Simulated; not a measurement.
# Be2Sn: one candidate of a structure search, part 3 of 3

The task: take a trial cell of Be2Sn to zero force and stress.

DFT PBE, scalar-relativistic, plane waves, PAW. Earlier steps stand in the parts before.

**4. Relaxation on the finer mesh**

The end of the coarse run is made exact in the group found at a tolerance of 0.06 Å and reduced to its primitive cell.

input.yaml

```yaml
crystal:
  lattice:
    - [0.0, 2.9052388885, 2.9052388885]
    - [2.9052388885, 0.0, 2.9052388885]
    - [2.9052388885, 2.9052388885, 0.0]
  atoms:
    - { symbol: Be, position: [0.75, 0.75, 0.75] }
    - { symbol: Be, position: [0.25, 0.25, 0.25] }
    - { symbol: Sn, position: [0.5, 0.5, 0.5] }
basis:
  ecutwfc: 420
kpoints:
  mp_grid: { grid: [14, 14, 14] }
hamiltonian:
  xc: pbe
scf:
  occupations: { method: gaussian, width: 0.1 }
output:
  forces: true
  stress: true
  eigenvalues: true
  write_density: true
  write_potential: true
  elf: true
  volumetric_format: npy
relax:
  adjacent_minimum: "off"
  f_tol: 0.01
  max_steps: 80
  cell: { stress_tol: 0.05 }
```

Launch:

```
> dft run input.yaml --threads 1 --pin off --max-ram 2560MiB --backend cpu --events-out ev --progress --plain --runs-dir out
```

The log of the run, cut to the lines that bear on the results:

```text
Warning: RAYON_NUM_THREADS=1 ignored (pool sized by the plan → 1); use --threads N
[...]
Pseudopotentials: kind: paw
Pseudopotential: Be, paw, valence charge 2, recommended cutoff 420 eV (normal), Be.paw
Pseudopotential: Sn, paw, valence charge 14, recommended cutoff 420 eV (normal), Sn.paw
Functional definition: PBE
[...]
Crystal: 3 atoms, lattice volume = 49.043 Å³
[...]
  F+E_penalty+E_count = -6208.07848973 eV   max|allowed force component| = 3.913e-17 eV/Å   (the final SCF, on the basis selected at the relaxed cell)
  cell:  # Å, volume = 49.0974 Å³
    - [-8.916901057567283e-35, 2.9063164558757055, 2.9063164558757055]
    - [2.9063164558757055, 2.547686016447795e-35, 2.9063164558757055]
    - [2.9063164558757055, 2.9063164558757055, -1.273843008223897e-35]
  atoms:
    - { symbol: Be, position: [0.75, 0.75, 0.75] }
    - { symbol: Be, position: [0.25, 0.25, 0.25] }
    - { symbol: Sn, position: [0.5, 0.5, 0.5] }
```

Run time: 8.9 s. Hardware: 1 thread of INTEL XEON PLATINUM 8581C at 2.10GHz (Emerald Rapids), shared host; peak memory 0.44 GiB.

Step by step:

```
step  E - E(step 1) (eV/cell)  largest force component (eV/Å)  pressure (GPa)  volume (Å³)
   1                   0.0000                          0.0000            0.06        49.04
   2                   0.0000                          0.0000           -0.02        49.10
   3                   0.0000                          0.0000           -0.02        49.10
```

Step 1 is the start. Step 3 repeats the geometry before it on a plane-wave basis chosen anew for that cell, so its energy need not be comparable with the rows above.

Lengths and angles in the start's conventional setting:

|  | before | after | change |
| --- | --- | --- | --- |
| a (Å) | 5.810 | 5.813 | 0.0 % |
| b (Å) | 5.810 | 5.813 | 0.0 % |
| c (Å) | 5.810 | 5.813 | 0.0 % |
| volume (Å³/atom) | 16.35 | 16.37 | +0.1 % |
| shortest distance (Å) | 2.516 | 2.517 | 0.0 % |
| space group (0.01 Å) | Fm-3m | Fm-3m | same |

Forces and stress were held to the start's 48 operations: a distortion of lower symmetry was not tested.

Axes a, b and c in the maps are those of this run's conventional cell (a, b, c = 5.813, 5.813, 5.813 Å).

Density in a lattice plane of the grid's cell (edges 5.81 and 5.81 Å, at 0.250 of the third edge), which holds Be.

Ten even steps from '0' (0.07 e/Å³) to '9' (0.20 e/Å³):
```
667777777776667777777776
677889998877677889998877
678999999987678999999987
678996469987678996469987
678983038987678983038987
678996469987678996469987
678999999987678999999987
677889998877677889998877
667777777776667777777776
666666666666666666666666
667777777776667777777776
677889998877677889998877
678999999987678999999987
678996469987678996469987
678983038987678983038987
678996469987678996469987
678999999987678999999987
677889998877677889998877
667777777776667777777776
666666666666666666666666
```
Columns run along the first of these edges and rows up along the second, over one cell in 24 and 20 even steps from the bottom left corner. Atoms in the plane (fractional): Be at (0.25, 0.75), Be at (0.75, 0.25), Be at (0.25, 0.25), Be at (0.75, 0.75).

ELF in the same plane.

Ten even steps from '0' (0.00) to '9' (0.56):
```
778999999987778999999987
889999899998889999899998
899974347999899974347999
999730003799999730003799
999610001699999610001699
999730003799999730003799
899974347999899974347999
889999899998889999899998
778999999987778999999987
677899999877677899999877
778999999987778999999987
889999899998889999899998
899974347999899974347999
999730003799999730003799
999610001699999610001699
999730003799999730003799
899974347999899974347999
889999899998889999899998
778999999987778999999987
677899999877677899999877
```
Columns run along the first of these edges and rows up along the second, over one cell in 24 and 20 even steps from the bottom left corner. Atoms in the plane (fractional): Be at (0.25, 0.75), Be at (0.75, 0.25), Be at (0.25, 0.25), Be at (0.75, 0.75).

Both are smooth fields of the valence electrons: close to the nuclei they are not physical.

Maxima of ELF outside the ion cores: 0.74 on the Be–Sn line, 1.0 Å from Be.

**5. What came out**

What follows sums up all 3 parts. Changes of volume or cell count from the first structure of part 1.

| quantity | value |
| --- | --- |
| symmetry at the end (tolerance 0.05 Å) | space group Fm-3m (No. 225) |
| conventional cell | a = 5.813 Å, b = 5.813 Å, c = 5.813 Å, α = 90.00°, β = 90.00°, γ = 90.00° |
| volume | 16.37 Å³/atom |
| energy over the elements, grey Sn | +0.56 eV/atom |
| gap on the mesh | none (metal) |

The symmetry goes from space group R3m (No. 160) to space group Fm-3m (No. 225), and the volume per atom grows by 36.9 % from the first guess. The formation energy is positive, so the separate elements lie lower. No finished test with a distortion of lower symmetry is shown, so the end may be a saddle point.
